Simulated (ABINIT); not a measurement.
Runs of ABINIT 10.8.3 (patched build) on Si. Symmetry: P6_3/mmc, No. 194, hexagonal system. Conventional cell: a = 3.831 Å, b = 3.831 Å, c = 6.333 Å, α = 90.00°, β = 90.00°, γ = 120.00°. Si (site symmetry 3m) is surrounded by 4 Si at 2.35 to 2.37 Å. This isn't the form of Si at room conditions, which is diamond.

```csv
task,level,potentials or basis,cell,cutoff (eV),fine-grid cutoff,cell freedom (optcell),cutoff smearing ecutsm (Ha),optimiser (ionmov),force stop (Ha/bohr),gap on the mesh (eV),pressure (GPa),largest force (eV/Å)
band structure,r2SCAN,JTH PAW PBE v2.0,as given,490,979.61 eV,-,-,-,-,0.61,(a),0.01
relaxation of cell and atoms,PBEsol,JTH PAW PBE v2.0,relaxed,408,816.342 eV,2,0.5,2,0.0001,0.30,0.0,-
band structure,LDA,JTH PAW LDA v2.0,as given,408,816.342 eV,-,-,-,-,(b),-2.1,0.02
band structure,PBEsol,JTH PAW PBE v2.0,as given,408,816.342 eV,-,-,-,-,0.31,(c),0.01
```

Alike in all rows: no spin polarisation; k mesh 8 × 8 × 4; smearing fermi-dirac 0.05 eV.

Problem. Estimate the missing entries.

Solution. (a) -0.1; (b) 0.32; (c) -0.5.

Caveats: the PAW data sets were made with another functional, which shifts forces and pressure a little (some runs).

A k mesh can miss the band edges.

Wall times with 4 atoms in the input: LDA band structure, 43 s; PBEsol band structure, 61 s; PBEsol cell relaxation, 69 s; r2SCAN band structure, 9.9 min. They ran on one thread of Arm Neoverse V1 or Arm Neoverse V2. Launch command: `abinit run.abi > log 2>&1`. Each time covers all that its run computed. The hosts were shared, so the times are rough.
